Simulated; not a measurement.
# SiGe(110) (F-43m bulk, slab 10 Å thick): simulated STM

The task: relax SiGe(110) (F-43m bulk, slab 10 Å thick) and compute the vacuum tail of its states by energy, as an STM tip samples it.

Computed with an electronic-structure code (DFT PBE, scalar-relativistic, plane waves, PAW, unless a step's input says otherwise).

## (1) The starting structure

It takes space group Pmn2_1 (No. 31, orthorhombic). Conventional cell: a = 3.919 Å, b = 29.799 Å, c = 5.543 Å, α = 90.00°, β = 90.00°, γ = 90.00°. Si (site symmetry m) has 3 Ge at 2.40 Å as nearest neighbours. Ge (site symmetry m) has 3 Si at 2.40 Å as nearest neighbours. Si (site symmetry m) is surrounded by 4 Ge at 2.40 Å. Ge (site symmetry m) is surrounded by 4 Si at 2.40 Å.

Coordinates:

```
Si Ge
1.0
     3.91944    0.00000    0.00000
     0.00000    5.54292    0.00000
     0.00000    0.00000   29.79860
Si Ge
6 6
Direct
  0.50000 0.50000 0.33559
  0.00000 0.00000 0.40135
  0.50000 0.50000 0.46712
  0.00000 0.00000 0.53288
  0.50000 0.50000 0.59865
  0.00000 0.00000 0.66441
  0.00000 0.25000 0.33559
  0.50000 0.75000 0.40135
  0.00000 0.25000 0.46712
  0.50000 0.75000 0.53288
  0.00000 0.25000 0.59865
  0.50000 0.75000 0.66441
```

Slab cut from the bulk at the bulk's listed lattice constants, lower half held.

## (2) Relaxing the atoms

Contents of input.yaml:

```yaml
crystal:
  lattice:
    - [3.91943937, 0.0, 0.0]
    - [0.0, 5.54292432, 0.0]
    - [0.0, 0.0, 29.7985984226]
  atoms:
    - { symbol: Si, position: [0.5, 0.5, 0.3355862534] }
    - { symbol: Ge, position: [0.0, 0.25, 0.3355862534] }
    - { symbol: Si, position: [0.0, 0.0, 0.4013517539] }
    - { symbol: Ge, position: [0.5, 0.75, 0.4013517539] }
    - { symbol: Si, position: [0.5, 0.5, 0.4671172544] }
    - { symbol: Ge, position: [0.0, 0.25, 0.4671172544] }
    - { symbol: Si, position: [0.0, 0.0, 0.5328827456] }
    - { symbol: Ge, position: [0.5, 0.75, 0.5328827456] }
    - { symbol: Si, position: [0.5, 0.5, 0.5986482461] }
    - { symbol: Ge, position: [0.0, 0.25, 0.5986482461] }
    - { symbol: Si, position: [0.0, 0.0, 0.6644137466] }
    - { symbol: Ge, position: [0.5, 0.75, 0.6644137466] }
basis:
  ecutwfc: 420
  fft_grid_basis: typed
kpoints:
  mp_grid: { grid: [7, 5, 1] }
hamiltonian:
  xc: pbe
scf:
  occupations: { method: gaussian, width: 0.1 }
output:
  forces: true
  eigenvalues: true
efield:
  axis: 3
  dipole_correction: true
  ramp_width: 0.04
relax:
  adjacent_minimum: "off"
  f_tol: 0.04
  max_steps: 40
  constraints: [{ sites: [0, 1, 2, 3, 4, 5] }]
```

On the command line:

```console
$ dft run input.yaml --threads 1 --pin off --max-ram 2211MiB --backend cpu --events-out ev --progress --plain --runs-dir out
```

Output:

```text
Warning: RAYON_NUM_THREADS=1 ignored (pool sized by the plan → 1); use --threads N
Engine: dft, aarch64-unknown-linux-gnu
Pseudopotentials: kind: paw
Pseudopotential: Si, paw, valence charge 4, recommended cutoff 420 eV (normal), Si.paw
Pseudopotential: Ge, paw, valence charge 14, recommended cutoff 420 eV (normal), Ge.paw
Functional definition: PBE
  parameter kappa = 0.804
  parameter beta = 0.06672455060314922
  exchange = pbe_x(kappa = kappa, mu = beta*pi^2/3)
  correlation = pbe_c(beta = beta)
Crystal: 12 atoms, lattice volume = 647.379 Å³
Basis set: ecut = 420 eV, 12673 PW (Γ), exchange–correlation on 54×80×400 points (8 copies of the dense FFT grid, shifted against one another)
Bands: 66, of which v1, the nominal top of the filled ones, is band 54 counted from 1 (53 counted from 0)
Symmetry: 2 space group operations
k-points: 12 of 35 (time reversal used)
Non-local potential: Si, projectors of the file, l = 0: 2, l = 1: 2, l = 2: 2
Non-local potential: Ge, projectors of the file, l = 0: 2, l = 1: 2, l = 2: 3, l = 3: 1
PAW form: soft (Blöchl's): semilocal exchange-correlation on the pseudo side does not see the compensation charge
PAW one-centre angular grid: Si, 110 points (default); XC on 64 Gauss nodes
PAW one-centre angular grid: Ge, 590 points (default); XC on 64 Gauss nodes
Initial density: superposition of atomic densities (neutral atoms: chi_scale 0, normalization atom), corrected by the library's trained network
Initial wavefunctions: pseudopotential atomic-orbital guess
Functional: x = pbe(κ = 0.804, μ = 0.2195149727645171), c = pbe(β = 0.06672455060314922)
SCF iter   1: F=—  HF=-29580.149191 eV  |F-HF|=—  |Δ(HF+E_count)|=         —  Δρ=1.84e-3  dr2=4.29e-2  ethr=1.77e-3  p=-0.000 e·Å  D=-1.39e-15 V/Å  ΔV_dip=0.00 eV  dr2_dipole=6.38e-6  V_vac-E_F(+/−)=4.79/4.79 eV  ⟨swp⟩=9.9  Hψ=3717  notcnv=0  defer=3
efield: sawtooth ramp at fractional position 0.9800 (placed from the atoms, in the widest stretch of the axis that holds none; the zero of the levels goes with the place), width 0.0400; the density the first Hamiltonian is built on has a dipole p = -0.000 e·Å; the dipole correction subtracts the counter field D = -1.39e-15 V/Å, which shifts the + side's vacuum level by +0.00 eV against the − side's; the planar-averaged density in the ramp window peaks in size at 3.5e-6 e/Å³
preconditioner: auto → LDOS  [metal: Δε(μ)=0.006 eV  Ē_g=7.547 eV  σ=0.100 eV  W_gap=0.03  n_scr=90 (ndim 8)  ℏωp=10.1 eV  f_vac=0.552  D(μ)=9.23/eV (n_scr^D=38)  β→1.0]
SCF iter   2: F=—  HF=-29580.146168 eV  |F-HF|=—  |Δ(HF+E_count)|=   3.02e-3  Δρ=1.12e-3  dr2=1.17e-2  ethr=3.97e-5  p=-0.000 e·Å  D=-1.72e-5 V/Å  ΔV_dip=0.00 eV  dr2_dipole=5.53e-6  V_vac-E_F(+/−)=4.82/4.82 eV  ⟨swp⟩=2.0  Hψ=1563  notcnv=0  defer=6
SCF iter   3: F=—  HF=-29580.143101 eV  |F-HF|=—  |Δ(HF+E_count)|=   3.07e-3  Δρ=4.67e-4  dr2=3.63e-3  ethr=1.08e-5  p=-0.000 e·Å  D=-3.60e-6 V/Å  ΔV_dip=0.00 eV  dr2_dipole=2.94e-7  V_vac-E_F(+/−)=4.83/4.83 eV  ⟨swp⟩=2.0  Hψ=1396  notcnv=0  defer=6
SCF iter   4: F=—  HF=-29580.142479 eV  |F-HF|=—  |Δ(HF+E_count)|=   6.22e-4  Δρ=2.12e-4  dr2=1.01e-3  ethr=3.36e-6  p=0.000 e·Å  D=5.69e-7 V/Å  ΔV_dip=-0.00 eV  dr2_dipole=4.32e-8  V_vac-E_F(+/−)=4.83/4.83 eV  ⟨swp⟩=2.0  Hψ=1368  notcnv=0  defer=6
SCF iter   5: F=—  HF=-29580.142420 eV  |F-HF|=—  |Δ(HF+E_count)|=   5.97e-5  Δρ=9.74e-5  dr2=1.08e-4  ethr=9.40e-7  p=0.000 e·Å  D=6.12e-7 V/Å  ΔV_dip=-0.00 eV  dr2_dipole=5.22e-8  V_vac-E_F(+/−)=4.83/4.83 eV  ⟨swp⟩=2.0  Hψ=964  notcnv=0  defer=6
SCF iter   6: F=-29580.142395 eV  HF=-29580.142401 eV  |F-HF|=5.59e-6  |Δ(HF+E_count)|=   1.87e-5  Δρ=2.40e-5  dr2=1.20e-5  ethr=3.70e-8  p=0.000 e·Å  D=6.05e-7 V/Å  ΔV_dip=-0.00 eV  dr2_dipole=9.65e-9  V_vac-E_F(+/−)=4.84/4.84 eV  ⟨swp⟩=12.1  Hψ=4130  notcnv=0
SCF 1 converged in 6 iterations: F = -29580.142395 eV  dr2 = 1.20e-5
relax step   1: F+E_penalty+E_count = -29580.14239549 eV  Δ(F+E_penalty+E_count) = +0.000e0 eV  max|allowed force component| = 2.888e-1 eV/Å  Δτ_max = 0.0000 Å  (6 SCF iters, dr2 threshold 4.00e-5 eV, accepted)
[... from here on, the SCF cycles and remarks between the steps are left out ...]
relax step   2: F+E_penalty+E_count = -29580.17792314 eV  Δ(F+E_penalty+E_count) = -3.553e-2 eV  max|allowed force component| = 1.742e-1 eV/Å  Δτ_max = 0.1119 Å  (8 SCF iters, dr2 threshold 5.21e-6 eV, accepted)
relax step   3: F+E_penalty+E_count = -29580.29578018 eV  Δ(F+E_penalty+E_count) = -1.179e-1 eV  max|allowed force component| = 7.258e-1 eV/Å  Δτ_max = 0.1954 Å  (10 SCF iters, dr2 threshold 1.90e-6 eV, accepted)
relax step   4: F+E_penalty+E_count = -29580.50866138 eV  Δ(F+E_penalty+E_count) = -2.129e-1 eV  max|allowed force component| = 7.003e-1 eV/Å  Δτ_max = 0.1949 Å  (5 SCF iters, dr2 threshold 1.00e-4 eV, accepted)
relax step   5: F+E_penalty+E_count = -29580.60916228 eV  Δ(F+E_penalty+E_count) = -1.005e-1 eV  max|allowed force component| = 2.326e-1 eV/Å  Δτ_max = 0.1950 Å  (5 SCF iters, dr2 threshold 1.00e-4 eV, accepted)
relax step   6: F+E_penalty+E_count = -29580.63403352 eV  Δ(F+E_penalty+E_count) = -2.487e-2 eV  max|allowed force component| = 2.678e-1 eV/Å  Δτ_max = 0.2000 Å  (8 SCF iters, dr2 threshold 5.97e-6 eV, accepted)
relax step   7: F+E_penalty+E_count = -29580.64244508 eV  Δ(F+E_penalty+E_count) = -8.412e-3 eV  max|allowed force component| = 3.830e-2 eV/Å  Δτ_max = 0.0541 Å  (5 SCF iters, dr2 threshold 7.91e-6 eV, accepted)
relax step   8: F+E_penalty+E_count = -29580.64245231 eV  Δ(F+E_penalty+E_count) = -7.231e-6 eV  max|allowed force component| = 3.832e-2 eV/Å  Δτ_max = 0.0000 Å  (5 SCF iters, accepted)
SCF converged after 5 iterations
Free energy (F): -29580.642452 eV
Harris-Foulkes:  -29580.642452 eV  (|F-HF|=4.73e-10)
Internal energy: -29580.605176 eV  (E = F + TS)
E sigma→0 (E₀):  -29580.623814 eV
Entropy (-TS):   -0.037276 eV (-3.106 meV/atom)
Fermi energy:    -0.002398 eV
Dipole field:    D = 0.002561 V/Å  (p = 0.009163 e·Å, saw-weighted, corrected)
Work function:   Φ+ = 4.7414 eV   Φ− = 4.8177 eV
Levels:          The Fermi level and band energies are counted from a zero that moves with the ramp; work functions are not
--- Per-component energies (eV) ---
  E_band       = -1686.216088
  E_kinetic    = 900.704893
  E_local      = -102949.216310  (includes V_loc(G=0)·N_el)
  E_nonlocal   = 2663.497571
  E_hartree    = 50122.631289
  E_xc         = -779.645555
  E_vxc        = -661.123048  (∫ρ·V_xc dr)
  E_paw        = -15191.059184  (= ΣΔE_a)
  E_vpaw       = -1885.302085  (= ΣTr[D̂ρ^β])
  E_aug_tail   = 0.001805  (compensation charges beyond the density's cutoff)
  E_efield     = 0.000012  (sawtooth field / dipole correction)
  E_vefield    = -0.017501  (∫n·V_field dr)
  E_ewald      = 35652.480304
  E_smearing   = -0.037276  (= −TS)
  E_closure    = -0.000000  (closes the sum)
  Σ components = -29580.642452   (vs F -29580.642452, Δ=0.00e0)
--- Forces (eV/Å), atoms counted from 1 ---
  atom   1  Si     0.00000000    -0.40398110    -0.03664262
  atom   2  Ge     0.00000000     0.38057051    -0.08968404
  atom   3  Si     0.00000000     0.05179786    -0.10434618
  atom   4  Ge     0.00000000     0.02861623    -0.16914134
  atom   5  Si     0.00000000    -0.04120682     0.31800139
  atom   6  Ge     0.00000000     0.00864258     0.05660204
  atom   7  Si     0.00000000     0.00530189     0.03169135
  atom   8  Ge     0.00000000    -0.00105948    -0.02771685
  atom   9  Si     0.00000000    -0.01463268     0.03831904
  atom  10  Ge     0.00000000    -0.02997666     0.01255800
  atom  11  Si     0.00000000     0.01231335     0.00041528
  atom  12  Ge     0.00000000     0.00361589    -0.03005448
  max |Σ_I F_I| component: 1.60e-6 eV/Å
--- Band table (eV; the first three rows and the last of 12) ---
  k-point 0: bands = ["-24.3374", "-24.3303", "-24.3152", "-24.3147", "-24.3104", "-24.3002", "-24.2987", "-24.2959", "-24.2837", "-24.2795", "-24.2423", "-24.2346", "-24.2333", "-24.2140", "-24.2131", "-24.1950", "-24.1773", "-24.1757", "-24.1645", "-24.1555", "-24.0966", "-24.0922", "-24.0626", "-24.0365", "-24.0333", "-23.7561", "-23.7280", "-23.7066", "-23.7031", "-23.6876", "-12.0371", "-11.4781", "-10.5514", "-9.5519", "-8.7761", "-8.5510", "-7.6583", "-7.0870", "-5.9434", "-4.6751", "-3.8753", "-3.7557", "-3.1964", "-2.8183", "-2.6471", "-2.2024", "-2.1852", "-1.5854", "-1.4710", "-0.7177", "-0.6078", "-0.1451", "0.0791", "0.1599", "0.4821", "0.9513", "1.3407", "1.6523", "2.0723", "2.2565", "2.5176", "2.7413", "2.7836", "2.9308", "3.2240", "3.4358"]
[... 3 lines left out ...]
--- Relaxed structure (8 steps of the walk, 8 accepted, 0 SCFs on fresh bases) ---
  F+E_penalty+E_count = -29580.64245231 eV   max|allowed force component| = 3.832e-2 eV/Å
  atoms:
    - { symbol: Si, position: [0.5000000000000001, 0.5, 0.33558625340000003] }
    - { symbol: Ge, position: [0.0, 0.25, 0.33558625340000003] }
    - { symbol: Si, position: [0.0, 0.0, 0.40135175390000005] }
    - { symbol: Ge, position: [0.5000000000000001, 0.75, 0.40135175390000005] }
    - { symbol: Si, position: [0.5000000000000001, 0.5, 0.46711725440000007] }
    - { symbol: Ge, position: [0.0, 0.25, 0.46711725440000007] }
    - { symbol: Si, position: [0.0, -0.0008348280352127134, 0.5341238468928913] }
    - { symbol: Ge, position: [0.5000000000000001, 0.7445668859193512, 0.5350319139529615] }
    - { symbol: Si, position: [0.5000000000000001, 0.5117961574965669, 0.6044356634619726] }
    - { symbol: Ge, position: [0.0, 0.2529067860019446, 0.6005635010882552] }
    - { symbol: Si, position: [0.0, -0.09123647521014222, 0.6490993112095086] }
    - { symbol: Ge, position: [0.5000000000000001, 0.7074510211689617, 0.6791181806430087] }
```

Wall time 6.7 min (1 thread of Arm Neoverse V2, shared host); peak memory 0.9 GiB.

The steps of the relaxation:

| step | E - E(step 1) (eV/cell) | largest force component (eV/Å) |
| --- | --- | --- |
| 1 | 0.0000 | 0.2888 |
| 2 | -0.0355 | 0.1742 |
| 3 | -0.1534 | 0.7258 |
| 4 | -0.3663 | 0.7003 |
| 5 | -0.4668 | 0.2326 |
| 6 | -0.4916 | 0.2678 |
| 7 | -0.5001 | 0.0383 |
| 8 | -0.5001 | 0.0383 |

Step 1 is the start.

A dipole layer in the vacuum cancels the field that periodic copies would set up if the slab's two faces differ.

Atoms 1, 2, 3, 4, 5, 6 (counted from 1; the input counts from 0) are held at their places.

From the log: work function 4.74 eV (top face), 4.82 eV (bottom face); dipole along +c 0.009 e·Å per cell.

(Part 1 of 2 ends here.)
